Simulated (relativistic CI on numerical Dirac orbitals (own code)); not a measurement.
# As VI (As⁵⁺): levels and lines, part 2 of 2

What are the lowest levels and the strongest lines of As⁵⁺? One CI run answers it; further runs change one setting each.

Calculated with an in-house relativistic CI code, version 3; Dirac-Coulomb-Breit CI, KLI orbitals optimised for each configuration.

**5. No correlation estimate**

The run's settings:

```ini
atom As  Z=33  charge=5  electrons=28
nucleus A=75  rms_radius_fm=4.0968
hamiltonian dirac-coulomb  breit=on  qed=on  c_scale=1
orbitals kli  potential=per-configuration
slater_scale 0.85
correlation none
mixing on
configurations
  [Ar] 3d10
  [Ar] 3d9 4s
  [Ar] 3d9 4p
  [Ar] 3d9 4d
  [Ar] 3d9 5s
  [Ar] 3d9 5p
  [Ar] 3d9 4f
  [Ar] 3d8 4s2
  [Ar] 3d9 5d
  [Ar] 3d9 6s
  [Ar] 3d9 6p
  [Ar] 3d9 5f
  [Ar] 3d9 5g
  [Ar] 3d8 4s 4p
  [Ar] 3d9 6d
  [Ar] 3d9 6f
  [Ar] 3d8 4p2
  [Ar] 3d8 4s 4d
  [Ar] 3d8 4p 4d
end
```

Main fields:

```text
{
  "status": "converged",
  "levels [i, E_cm, J2, conf, term, w_term, w_jj]": [
    [0, 0, 0, "3d10", "1S", 0.9996, 0.9996],
    [1, 322830.86, 6, "3d9 4s", "3D", 0.9987, 0.9987],
    [2, 324756.24, 4, "3d9 4s", "3D", 0.7835, 0.8447],
    [3, 328418.03, 2, "3d9 4s", "3D", 0.9987, 0.9987],
    [4, 331363.31, 4, "3d9 4s", "1D", 0.7832, 0.8446],
    [5, 426082.75, 4, "3d9 4p", "3P*", 0.9396, 0.7111],
    [6, 429871.54, 6, "3d9 4p", "3F*", 0.6421, 0.9283],
    [7, 431307.36, 2, "3d9 4p", "3P*", 0.95, 0.4517],
    [8, 432924.94, 8, "3d9 4p", "3F*", 0.9991, 0.9991],
    [9, 433773.89, 4, "3d9 4p", "3F*", 0.9309, 0.7801],
    [10, 434451.86, 0, "3d9 4p", "3P*", 0.9991, 0.9991],
    [11, 438777.77, 4, "3d9 4p", "1D*", 0.647, 0.6146],
    [12, 438780.37, 6, "3d9 4p", "1F*", 0.4834, 0.7698],
    [13, 441079.66, 6, "3d9 4p", "3D*", 0.5002, 0.7475],
    [14, 441838.67, 2, "3d9 4p", "1P*", 0.7297, 0.7234],
    [15, 443704.31, 2, "3d9 4p", "3D*", 0.6912, 0.6695],
    "... 376 more rows left out ..."
  ],
  "n_levels_all": 913,
  "total_energy [Ha]": -2251.6969295,
  "configurations [conf, odd, states, E_av_cm, breit_Ha, qed_Ha, corr_Ha]": [
    ["3d10", 0, 1, 390.756, 1.053, 0.7085, "-"],
    ["3d9 4s", 0, 20, 327061, 1.054, 0.7096, "-"],
    ["3d9 4p", 1, 60, 436810, 1.054, 0.7088, "-"],
    ["3d9 4d", 0, 100, 594086, 1.053, 0.7088, "-"],
    ["3d9 5s", 0, 20, 644492, 1.054, 0.709, "-"],
    ["3d9 5p", 1, 60, 685741, 1.054, 0.7088, "-"],
    ["3d9 4f", 1, 140, 712275, 1.053, 0.7088, "-"],
    ["3d8 4s2", 0, 45, 729549, 1.055, 0.7107, "-"],
    ["3d9 5d", 0, 100, 748993, 1.053, 0.7088, "-"],
    ["3d9 6s", 0, 20, 770416, 1.053, 0.7089, "-"],
    ["3d9 6p", 1, 60, 790443, 1.053, 0.7088, "-"],
    ["3d9 5f", 1, 140, 802066, 1.053, 0.7088, "-"],
    ["3d9 5g", 0, 180, 804454, 1.053, 0.7088, "-"],
    ["3d8 4s 4p", 1, 540, 830464, 1.055, 0.7099, "-"],
    "... 5 more rows left out ..."
  ],
  "ionisation_energy [eV]": 119.009
}
```

Run time: 1.6 s. Hardware: 1 thread, shared host.

Shifts of the excitation energies against the main run, counted from its lowest level (cm⁻¹):

```
                      level  main run    shift
                 3d9 4s 3D3    330817  -7985.7
                 3d9 4s 3D2    332743  -7986.4
                 3d9 4s 3D1    336404  -7985.9
                 3d9 4s 1D2    339352  -7988.3
                3d9 4p 3P°2    434831  -8748.0
3d9 4p [3d5/2^5 4p1/2] J=3°    438621  -8749.3
                3d9 4p 3P°1    440056  -8748.2
                3d9 4p 3F°4    441673  -8748.4
                3d9 4p 3F°2    442522  -8748.5
                3d9 4p 3P°0    443200  -8748.1
                3d9 4p 1D°2    447528  -8749.9
3d9 4p [3d5/2^5 4p3/2] J=3°    447531  -8750.9
```

**6. Without QED terms**

Changes to the settings of step 5:

```diff
@@ -2,6 +2,6 @@
 nucleus A=75  rms_radius_fm=4.0968
-hamiltonian dirac-coulomb  breit=on  qed=on  c_scale=1
+hamiltonian dirac-coulomb  breit=on  qed=off  c_scale=1
 orbitals kli  potential=per-configuration
 slater_scale 0.85
-correlation none
+correlation p86
 mixing on
```

Main fields:

```text
{
  "status": "converged",
  "levels [i, E_cm, J2, conf, term, w_term, w_jj]": [
    [0, 0, 0, "3d10", "1S", 0.9996, 0.9996],
    [1, 330594.77, 6, "3d9 4s", "3D", 0.9987, 0.9987],
    [2, 332518.26, 4, "3d9 4s", "3D", 0.7847, 0.8437],
    [3, 336161.8, 2, "3d9 4s", "3D", 0.9987, 0.9987],
    [4, 339114.74, 4, "3d9 4s", "1D", 0.7844, 0.8436],
    [5, 434785.76, 4, "3d9 4p", "3P*", 0.9399, 0.7107],
    [6, 438578.4, 6, "3d9 4p", "3F*", 0.6427, 0.928],
    [7, 439994.43, 2, "3d9 4p", "3P*", 0.9503, 0.4511],
    [8, 441620.81, 8, "3d9 4p", "3F*", 0.9991, 0.9991],
    [9, 442462.68, 4, "3d9 4p", "3F*", 0.9314, 0.7807],
    [10, 443126.98, 0, "3d9 4p", "3P*", 0.9991, 0.9991],
    [11, 447474.45, 6, "3d9 4p", "1F*", 0.4859, 0.7671],
    "... 350 more rows left out ..."
  ],
  "n_levels_all": 913,
  "total_energy [Ha]": -2254.0345217,
  "configurations [conf, odd, states, E_av_cm, breit_Ha, qed_Ha, corr_Ha]": [
    ["3d10", 0, 1, 385.458, 1.053, 0.7085, -1.629],
    ["3d9 4s", 0, 20, 334809, 1.054, 0.7096, -1.593],
    ["3d9 4p", 1, 60, 445497, 1.054, 0.7088, -1.589],
    ["3d9 4d", 0, 100, 603191, 1.053, 0.7088, -1.587],
    ["3d9 5s", 0, 20, 653129, 1.054, 0.709, -1.589],
    ["3d9 5p", 1, 60, 694813, 1.054, 0.7088, -1.587],
    ["3d9 4f", 1, 140, 724821, 1.053, 0.7088, -1.572],
    ["3d8 4s2", 0, 45, 741940, 1.055, 0.7107, -1.57],
    ["3d9 5d", 0, 100, 758793, 1.053, 0.7088, -1.584],
    ["3d9 6s", 0, 20, 779855, 1.053, 0.7089, -1.586],
    ["3d9 6p", 1, 60, 800079, 1.053, 0.7088, -1.585],
    ["3d9 5f", 1, 140, 814581, 1.053, 0.7088, -1.572],
    ["3d9 5g", 0, 180, 816842, 1.053, 0.7088, -1.572],
    ["3d8 4s 4p", 1, 540, 843651, 1.055, 0.7099, -1.568],
    "... 5 more rows left out ..."
  ],
  "ionisation_energy [eV]": 120.544
}
```

Wall time 0.96 s (1 thread, shared host).

Shifts of the excitation energies against the main run, counted from its lowest level (cm⁻¹):

```
                      level  main run   shift
                 3d9 4s 3D3    330817  -221.8
                 3d9 4s 3D2    332743  -224.4
                 3d9 4s 3D1    336404  -242.1
                 3d9 4s 1D2    339352  -236.9
                3d9 4p 3P°2    434831   -45.0
3d9 4p [3d5/2^5 4p1/2] J=3°    438621   -42.5
                3d9 4p 3P°1    440056   -61.1
                3d9 4p 3F°4    441673   -52.5
                3d9 4p 3F°2    442522   -59.7
                3d9 4p 3P°0    443200   -73.0
                3d9 4p 1D°2    447528   -51.7
3d9 4p [3d5/2^5 4p3/2] J=3°    447531   -56.8
```

**7. One common potential**

Changes to the settings of step 6:

```diff
@@ -2,4 +2,4 @@
 nucleus A=75  rms_radius_fm=4.0968
-hamiltonian dirac-coulomb  breit=on  qed=off  c_scale=1
-orbitals kli  potential=per-configuration
+hamiltonian dirac-coulomb  breit=on  qed=on  c_scale=1
+orbitals kli  potential=mean
 slater_scale 0.85
```

Main fields:

```text
{
  "status": "converged",
  "levels [i, E_cm, J2, conf, term, w_term, w_jj]": [
    [0, 0, 0, "3d10", "1S", 0.9915, 0.9915],
    [1, 330528.96, 6, "3d9 4s", "3D", 0.997, 0.997],
    [2, 332485.33, 4, "3d9 4s", "3D", 0.7821, 0.8433],
    [3, 336206.52, 2, "3d9 4s", "3D", 0.9969, 0.9969],
    [4, 339199.95, 4, "3d9 4s", "1D", 0.7818, 0.8432],
    [5, 434885.04, 4, "3d9 4p", "3P*", 0.9385, 0.7078],
    [6, 438744.74, 6, "3d9 4p", "3F*", 0.6432, 0.9253],
    [7, 440168.6, 2, "3d9 4p", "3P*", 0.9481, 0.4526],
    [8, 441780.65, 8, "3d9 4p", "3F*", 0.9969, 0.9969],
    [9, 442696.28, 4, "3d9 4p", "3F*", 0.9288, 0.776],
    [10, 443353.39, 0, "3d9 4p", "3P*", 0.9969, 0.9969],
    [11, 447759.09, 4, "3d9 4p", "1D*", 0.6469, 0.611],
    [12, 447766.64, 6, "3d9 4p", "1F*", 0.4818, 0.77],
    [13, 450097.57, 6, "3d9 4p", "3D*", 0.4982, 0.7467],
    [14, 450846.57, 2, "3d9 4p", "1P*", 0.7476, 0.7155],
    [15, 452747.88, 2, "3d9 4p", "3D*", 0.7099, 0.6721],
    "... 265 more rows left out ..."
  ],
  "n_levels_all": 913,
  "total_energy [Ha]": -2253.316537,
  "configurations [conf, odd, states, E_av_cm, breit_Ha, qed_Ha, corr_Ha]": [
    ["3d10", 0, 1, 6621.21, 1.056, 0.7087, -1.636],
    ["3d9 4s", 0, 20, 336254, 1.053, 0.7095, -1.591],
    ["3d9 4p", 1, 60, 447602, 1.053, 0.7087, -1.587],
    ["3d9 4d", 0, 100, 606651, 1.052, 0.7087, -1.583],
    ["3d9 5s", 0, 20, 658012, 1.052, 0.7089, -1.585],
    ["3d9 5p", 1, 60, 699842, 1.052, 0.7087, -1.583],
    ["3d9 4f", 1, 140, 730840, 1.051, 0.7087, -1.566],
    ["3d8 4s2", 0, 45, 780851, 1.049, 0.7103, -1.562],
    ["3d9 5d", 0, 100, 763919, 1.051, 0.7087, -1.579],
    ["3d9 6s", 0, 20, 785835, 1.051, 0.7088, -1.58],
    ["3d9 6p", 1, 60, 805991, 1.051, 0.7087, -1.579],
    ["3d9 5f", 1, 140, 820763, 1.051, 0.7087, -1.566],
    ["3d9 5g", 0, 180, 823678, 1.051, 0.7087, -1.566],
    ["3d8 4s 4p", 1, 540, 885234, 1.049, 0.7095, -1.558],
    "... 5 more rows left out ..."
  ]
}
```

It took 0.92 s on 1 thread, shared host.

Shifts of the excitation energies against the main run, counted from its lowest level (cm⁻¹):

```
                      level  main run   shift
                 3d9 4s 3D3    330817  -287.6
                 3d9 4s 3D2    332743  -257.3
                 3d9 4s 3D1    336404  -197.4
                 3d9 4s 1D2    339352  -151.7
                3d9 4p 3P°2    434831   +54.3
3d9 4p [3d5/2^5 4p1/2] J=3°    438621  +123.9
                3d9 4p 3P°1    440056  +113.1
                3d9 4p 3F°4    441673  +107.3
                3d9 4p 3F°2    442522  +173.9
                3d9 4p 3P°0    443200  +153.4
                3d9 4p 1D°2    447528  +231.4
3d9 4p [3d5/2^5 4p3/2] J=3°    447531  +235.4
```

**8. The runs side by side**

This closing draws on all 2 parts.

| run | time | mean size of shift, levels followed (cm⁻¹) | lowest level | ionisation energy (eV) | mean error to measured (cm⁻¹) |
| --- | --- | --- | --- | --- | --- |
| main run | 1.5 s | 0 | 3d10 1S0 | 120.55 | 549 |
| correlation estimate lda-sx | 1.5 s | 456 | 3d10 1S0 | 121.13 | 1373 |
| no correlation estimate | 1.6 s | 8495 | 3d10 1S0 | 119.01 | 8535 |
| without QED terms | 0.96 s | 114 | 3d10 1S0 | 120.54 | 780 |
| one common potential | 0.92 s | 174 | 3d10 1S0 | - | 772 |

The measured ionisation energy (NIST) is 121.19 eV.

**9. Results**

| quantity | value |
| --- | --- |
| lowest level | 3d10 1S0 |
| first excitation | 3d9 4s 3D3, 330817 cm⁻¹ |
| lowest level of the other parity | 3d9 4p 3P°2, 434831 cm⁻¹ |
| levels in the model | 913 |
| fastest E1 line (by rate) to the lowest level among the lowest 362 of 913 levels | 13.70 nm, from 3d9 4f 1P°1 |
| ionisation energy | 120.55 eV |
| ionisation energy, measured (NIST) | 121.19 eV |
| mean error of paired levels | 549 cm⁻¹ over 4 |

3d10 1S0 comes out lowest; its LS label holds 100 % and its jj label 100 %; over the low levels the means are 83 and 83 %, so they are in intermediate coupling. Against the measured ionisation energy the result lies 0.53 % low. The largest mover is «no correlation estimate» (8495 cm⁻¹ on average). No change brings the levels clearly nearer the measured ones. The scale of 0.85 was itself chosen against such measured levels. Lifetimes count radiative decay inside the model alone.

Hardware for the timed runs behind this: one thread of Arm Neoverse V2 (where recorded). Some machines were shared with other jobs.
